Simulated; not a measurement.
# TlI (Pm-3m): how far a G0W0 gap depends on its settings

How well converged is a G0W0 gap of the published phase of TlI (Pm-3m)?

Code: the unnamed code. G0W0, plane waves. Computed at 0 K without zero-point motion; spin polarisation is off.

5 further runs of the same task are left out: 1 for a known fault of the program, 4 that didn't finish.

## Step 1: The system as given

The cell was relaxed beforehand with r2SCAN+rVV10.

The symmetry is Pm-3m (No. 221, cubic); a = 4.186 Å in the conventional setting, 36.69 Å³ an atom. Around Tl lie 8 I at 3.63 Å; around I lie 8 Tl at 3.63 Å.

As a file:

```cif
data_structure
_symmetry_space_group_name_H-M 'Pm-3m'
_symmetry_Int_Tables_number 221
_cell_length_a 4.1864
_cell_length_b 4.1864
_cell_length_c 4.1864
_cell_angle_alpha 90.000
_cell_angle_beta 90.000
_cell_angle_gamma 90.000
_cell_volume 73.37
loop_
_atom_site_label
_atom_site_type_symbol
_atom_site_symmetry_multiplicity
_atom_site_Wyckoff_symbol
_atom_site_fract_x
_atom_site_fract_y
_atom_site_fract_z
_atom_site_occupancy
Tl1 Tl 1 a 0.00000 0.00000 0.00000 1
I1 I 1 b 0.50000 0.50000 0.50000 1
```

## Step 2: From HSE06, 120 empty bands, 150 eV

Contents of input.yaml:

```yaml
crystal:
  lattice:
    - [4.1864248436, 0.0, 0.0]
    - [0.0, 4.1864248436, 0.0]
    - [0.0, 0.0, 4.1864248436]
  atoms:
    - { symbol: Tl, position: [0.0, 0.0, 0.0] }
    - { symbol: I, position: [0.5, 0.5, 0.5] }
kpoints:
  mp_grid: { grid: [2, 2, 2] }
hamiltonian:
  xc: hse06
scf:
  occupations: { method: fixed }
gw:
  n_empty_bands: 120
  ecut_chi: 150
  qp_bands: [v1, c1]
  qp_kpoints: band_edges
  screening: { model: contour_deformation }
```

Launch:

```bash
$ dft run input.yaml --threads 4 --pin off --max-ram 3686MiB --backend cpu --events-out ev --progress --plain --runs-dir out
```

Log:

```text
Warning: RAYON_NUM_THREADS=4 ignored (pool sized by the plan → 4); use --threads N
exact exchange: scf.exx.singularity resolves to wigner_seitz, which cuts the screened interaction at the faces of the exchange supercell's Wigner-Seitz cell, so that each pair interacts once, at the shortest of its separations (the periodic images that this leaves out come, for a point-like exchange hole, to about 0.038 eV on a filled level). The cut falls within the interaction's reach, and what an exchange supercell this small leaves in the energy, the band gaps and, where it is computed, the pressure is not bounded here. The exchange supercell (the smallest cell that an SCF of this deck is solved on times the 2×2×2 mesh of the exchange sum) has its nearest image at L = 8.37 Å, 1.74 times the interaction's range 1/ω = 4.81 Å. A denser mesh of the exchange sum (kpoints.mp_grid; where a k-mesh is refused, the cell repeated along its short axes), shrinks what is left. The k-mesh (kpoints.mp_grid) can leave an error of its own, as it does under a semilocal functional: two runs of this structure under PBE, one on that k-mesh and one on a denser one or on the cell repeated (per cell), show about how large it is in the energy; in a metal the hybrid's can be larger than they show. Converge the k-mesh under the hybrid itself. See scf.exx.q_mesh
Engine: dft, x86_64-unknown-linux-gnu
Pseudopotentials: kind: paw
Pseudopotential: Tl, paw, valence charge 13, recommended cutoff 420 eV (normal), Tl.paw
Pseudopotential: I, paw, valence charge 17, recommended cutoff 420 eV (normal), I.paw
Functional definition: HSE06
  parameter a = 0.25
  parameter omega = 0.11/bohr
  exchange = pbe_x - a*pbe_x_sr(omega) + a*exact_x_sr(omega)
  correlation = pbe_c
davidson cushion auto → on  (no smearing: the cushion is to keep the highest requested band from converging to the state above it; pin scf.eigensolver.cushion to override)
Crystal: 2 atoms, lattice volume = 73.372 Å³
Basis set: ecut = 420 eV, 1365 PW (Γ)
Bands: 19, of which v1, the nominal top of the filled ones, is band 15 counted from 1 (14 counted from 0)
Symmetry: 48 space group operations
Space group: Pm-3m (ITA 221), of the structure as read, at distance tolerance 4.2e-5 Å
k-points: 4 of 8
Non-local potential: Tl, projectors of the file, l = 0: 2, l = 1: 2, l = 2: 2, l = 3: 1
Non-local potential: I, projectors of the file, l = 0: 2, l = 1: 2, l = 2: 2, l = 3: 2
PAW form: soft (Blöchl's): semilocal exchange-correlation on the pseudo side does not see the compensation charge
PAW frozen core: Tl, regenerated for the run's functional, and the local potential with it (the file was generated under x = pbe(κ = 0.804, μ = 0.2195149727645171), c = pbe(β = 0.06672455060314922))
PAW frozen core: I, regenerated for the run's functional, and the local potential with it (the file was generated under x = pbe(κ = 0.804, μ = 0.2195149727645171), c = pbe(β = 0.06672455060314922))
PAW one-centre angular grid: Tl, 590 points (default); XC on 64 Gauss nodes
PAW one-centre angular grid: I, 590 points (default); XC on 96 Gauss nodes
Initial density: superposition of atomic densities (neutral atoms: chi_scale 0, normalization atom), corrected by the library's trained network
Initial wavefunctions: pseudopotential atomic-orbital guess
Functional: x = pbe(κ = 0.804, μ = 0.2195149727645171), c = pbe(β = 0.06672455060314922), warm-up for x = pbe(κ = 0.804, μ = 0.2195149727645171) + 0.25 (exact − pbe) at short range (hse, ω = 0.20786987370883472 Å⁻¹), c = pbe(β = 0.06672455060314922); HSE06 as pw.x's `hse` composes it (authors' and Libxc's form: `xc: wpbeh`)
SCF iter   1: F=—  HF=-18957.647268 eV  |F-HF|=—  |Δ(HF+E_count)|=         —  Δρ=6.26e-3  dr2=7.86e-2  ethr=1.77e-3  ⟨swp⟩=8.8  Hψ=314  notcnv=0
preconditioner: auto → none  [insulator: Δε(μ)=1.642 eV  Ē_g=12.251 eV  n_scr=18 (ndim 8)  ℏωp=19.4 eV  f_vac=0.000]
iter 2 solved again at ethr=6.82e-6 eV; its pass at ethr=2.62e-4 eV (dr2=2.05e-3 eV) is discarded
SCF iter   2: F=—  HF=-18957.621725 eV  |F-HF|=—  |Δ(HF+E_count)|=   2.55e-2  Δρ=1.78e-3  dr2=2.08e-3  ethr=6.82e-6  ⟨swp⟩=5.2  Hψ=409  notcnv=0
SCF iter   3: F=—  HF=-18957.621592 eV  |F-HF|=—  |Δ(HF+E_count)|=   1.33e-4  Δρ=8.39e-4  dr2=4.13e-4  ethr=6.82e-6  ⟨swp⟩=3.0  Hψ=211  notcnv=0
SCF iter   4: F=-18957.621824 eV  HF=-18957.621809 eV  |F-HF|=1.52e-5  |Δ(HF+E_count)|=   2.16e-4  Δρ=1.99e-4  dr2=1.82e-5  ethr=1.38e-6  ⟨swp⟩=4.0  Hψ=208  notcnv=0
SCF 1 stopped early in 4 iterations: F = -18957.621824 eV  dr2 = 1.82e-5
Initial density: handed on by an earlier stage of this run
Initial wavefunctions: those handed on with the density
Functional: x = pbe(κ = 0.804, μ = 0.2195149727645171) + 0.25 (exact − pbe) at short range (hse, ω = 0.20786987370883472 Å⁻¹), c = pbe(β = 0.06672455060314922); HSE06 as pw.x's `hse` composes it (authors' and Libxc's form: `xc: wpbeh`)
Exchange kernel: α = 0.2500, screened, ω = 0.2079 Å⁻¹, Wigner–Seitz truncation, v(0) = 807.0912 eV·Å³, q-mesh 2×2×2, nearest image of the exchange supercell L = 8.37 Å, pair-density grid 20×20×20, without the augmentation charges, whose exchange is taken in its separable form by FFT convolution over the k-point mesh (sized by the pseudopotential files, 30×30×30 at the most), smooth part of the exact exchange by density-matrix convolution
Frozen-core exchange: fock
SCF iter   1: F=—  HF=-18965.895765 eV  |F-HF|=—  |Δ(HF+E_count)|=         —  Δρ=3.84e-3  dr2=1.20e-2  ethr=6.07e-7  ⟨swp⟩=7.2  Hψ=392  notcnv=0
preconditioner: auto → none  [insulator: Δε(μ)=2.143 eV  Ē_g=14.000 eV  n_scr=18 (ndim 8)  ℏωp=19.4 eV  f_vac=0.000]
SCF iter   2: F=—  HF=-18965.891536 eV  |F-HF|=—  |Δ(HF+E_count)|=   4.23e-3  Δρ=8.06e-4  dr2=8.28e-4  ethr=6.07e-7  ⟨swp⟩=4.2  Hψ=273  notcnv=0
SCF iter   3: F=—  HF=-18965.895758 eV  |F-HF|=—  |Δ(HF+E_count)|=   4.22e-3  Δρ=6.47e-4  dr2=2.64e-4  ethr=6.07e-7  ⟨swp⟩=4.2  Hψ=267  notcnv=0
SCF iter   4: F=—  HF=-18965.895704 eV  |F-HF|=—  |Δ(HF+E_count)|=   5.39e-5  Δρ=1.33e-4  dr2=1.35e-5  ethr=6.07e-7  ⟨swp⟩=3.0  Hψ=193  notcnv=0
SCF iter   5: F=-18965.895738 eV  HF=-18965.895738 eV  |F-HF|=6.84e-7  |Δ(HF+E_count)|=   3.39e-5  Δρ=4.62e-5  dr2=1.38e-6  ethr=3.43e-8  ⟨swp⟩=4.0  Hψ=225  notcnv=0
SCF 2 stopped early in 5 iterations: F = -18965.895738 eV  dr2 = 1.38e-6
hybrid outer 1: dexx = +4.460e-3 eV, tail = 1.10e-5 eV
Exchange kernel: α = 0.2500, screened, ω = 0.2079 Å⁻¹, Wigner–Seitz truncation, v(0) = 807.0912 eV·Å³, q-mesh 2×2×2, nearest image of the exchange supercell L = 8.37 Å, pair-density grid 20×20×20, without the augmentation charges, whose exchange is taken in its separable form by FFT convolution over the k-point mesh (sized by the pseudopotential files, 30×30×30 at the most), smooth part of the exact exchange by density-matrix convolution
Frozen-core exchange: fock
SCF iter   1: F=—  HF=-18965.895577 eV  |F-HF|=—  |Δ(HF+E_count)|=         —  Δρ=3.58e-5  dr2=8.53e-7  ethr=1.83e-7  ⟨swp⟩=3.0  Hψ=188  notcnv=0
preconditioner: auto → none  [insulator: Δε(μ)=2.118 eV  Ē_g=13.948 eV  n_scr=18 (ndim 8)  ℏωp=19.4 eV  f_vac=0.000]
iter 2 solved again at ethr=9.15e-11 eV; its pass at ethr=2.66e-9 eV (dr2=2.75e-8 eV) is discarded
SCF iter   2: F=-18965.895576 eV  HF=-18965.895576 eV  |F-HF|=2.00e-8  |Δ(HF+E_count)|=   2.16e-7  Δρ=1.01e-5  dr2=4.79e-8  ethr=9.15e-11  ⟨swp⟩=3.0  Hψ=411  notcnv=0
SCF 3 converged in 2 iterations: F = -18965.895576 eV  dr2 = 4.79e-8
hybrid outer 2: dexx = +2.044e-7 eV, tail = 1.25e-7 eV, Δε = 3.44e-3 eV (about 4.36e-4 eV left of the loop's levels)
NSCF: frozen V_eff on 4 k-points
Exchange-term sweep: 0 of 4 (spin, k) points
Exchange-term sweep: 1 of 4 (spin, k) points
Exchange-term sweep: 2 of 4 (spin, k) points
Exchange-term sweep: 3 of 4 (spin, k) points
Exchange-term sweep: 4 of 4 (spin, k) points
G₀W₀ screening: q 1/4
G₀W₀ screening: q 2/4
G₀W₀ screening: q 3/4
G₀W₀ screening: q 4/4
G₀W₀ self-energy: k 1/4
G₀W₀ self-energy: k 2/4
G₀W₀ self-energy: k 3/4
G₀W₀ self-energy: k 4/4
hybrid SCF converged: 2 outer / 7 inner (+4 warm-up), last move |dexx| = 2.04e-7 eV, tail = 1.25e-7 eV
Stability not checked: this state was not tested for a lower state beside it, because the functional holds exact exchange (a hybrid, or Hartree-Fock), whose exchange loop this test does not read (fock_operator; see scf.lower_state_search)
Free energy (F): -18965.895576 eV
Frozen-core exchange: fock
Harris-Foulkes:  -18965.895577 eV  (|F-HF|=2.00e-8)
Internal energy: -18965.895576 eV  (E = F + TS)
E sigma→0 (E₀):  -18965.895576 eV
Fermi energy:    5.972921 eV
--- Per-component energies (eV) ---
  E_band       = -440.083919
  E_kinetic    = 523.620633
  E_local      = -2876.507776  (includes V_loc(G=0)·N_el)
  E_nonlocal   = 226.972185
  E_hartree    = 1352.417483
  E_xc         = -287.775185
  E_vxc        = -217.254013  (∫ρ·V_xc dr)
  E_exx        = -78.256474  (= α·E_x^exact, valence–valence)
  E_paw        = -14982.066720  (= ΣΔE_a)
  E_vpaw       = -645.231869  (= ΣTr[D̂ρ^β])
  E_aug_tail   = 0.000018  (compensation charges beyond the density's cutoff)
  E_ewald      = -2844.446148
  E_core_change = 0.146408  (= ΣΔE_core)
  E_smearing   = -0.000000  (= −TS)
  E_closure    = -0.000000  (closes the sum)
  Σ components = -18965.895576   (vs F -18965.895576, Δ=0.00e0)
--- Band table (eV) ---
  k-point 0: bands = ["-39.8315", "-39.8315", "-39.8315", "-39.8311", "-39.8311", "-6.7869", "-5.9758", "-5.9758", "-5.8737", "-5.8737", "-5.8737", "1.2302", "4.8340", "4.8340", "4.8340", "12.5077", "12.5077"]
  k-point 1: bands = ["-39.8316", "-39.8314", "-39.8314", "-39.8310", "-39.8307", "-6.3492", "-5.9700", "-5.9136", "-5.9136", "-5.8940", "-5.8705", "-0.2045", "5.5056", "5.5056", "5.9729", "8.5086", "11.3974"]
  k-point 2: bands = ["-39.8316", "-39.8315", "-39.8315", "-39.8309", "-39.8307", "-6.5056", "-5.9289", "-5.9009", "-5.9009", "-5.8354", "-5.4419", "1.4474", "2.8728", "2.8728", "5.6810", "11.5322", "11.5322"]
  k-point 3: bands = ["-39.8314", "-39.8314", "-39.8314", "-39.8307", "-39.8307", "-5.9598", "-5.9598", "-5.9598", "-5.8335", "-5.8335", "-5.8287", "2.2741", "3.9846", "3.9846", "3.9846", "8.0909", "8.0909"]
  guard bands above this table: 2 of the run's 19 bands. The solve was not asked for them (output.publish_guard_bands: true or output.eigenvalues: true publishes all)
--- G₀W₀: contour deformation, 6 samples at zero and on the imaginary axis and 1 off it, 8 q-points, 120 empty bands' worth ---
  eigenvalues of the whole cell's RPA ε∞ on this k-mesh (on a slab, of 1 + 4πα/V) = 12.8598, 12.8598, 12.8598; static W/v taken at q = 0 is 0.077762
  bands read: the sum over 135 bands ends inside a degenerate multiplet in 3 slots, whose members it reads at an even weight; the widest, k=0: bands 134 to 136 (counted from 1) at 2/3 each
  gw.qp_kpoints: band_edges: 4 of 4 stored k-points solved, in 1 pass; an edge of the gap read off the rows below is read off those points alone
    ik  band        ε_KS         Σx   Σc(E_QP)       V_xc       Z   E_QP_lin       E_QP  E_QP is
     0    15      4.8340   -16.9862     2.4940   -14.3565  0.7619     4.6979     4.6983  root
     0    16     12.5077    -4.5631    -4.1790    -8.4891  0.7870    12.2560    12.2548  root
     1    15      5.9729   -17.7286     1.6421   -15.8778  0.7816     5.7635     5.7642  root
     1    16      8.5086    -6.1945    -3.7619    -9.9123  0.8002     8.4646     8.4645  root
     2    15      5.6810   -18.0507     2.4755   -15.4703  0.7669     5.5759     5.5761  root
     2    16     11.5322    -7.5849    -4.0521   -11.6060  0.7650    11.5012    11.5011  root
     3    15      3.9846   -17.0460     2.5878   -14.2609  0.7560     3.7865     3.7873  root
     3    16      8.0909    -5.4614    -3.5619    -8.9312  0.8011     7.9988     7.9987  root
```

Run time: 15 s. Hardware: 4 threads of an x86-64 CPU, shared host; peak memory 0.55 GiB.

With 120 empty bands and 150 eV for the screening, the 2×2×2 mesh shows 2.12 eV for HSE06 and 2.23 eV for the quasiparticles (+0.11 eV). The renormalisation factors Z of the two edge bands lie between 0.76 and 0.80.

(Continued in part 2 of 2.)
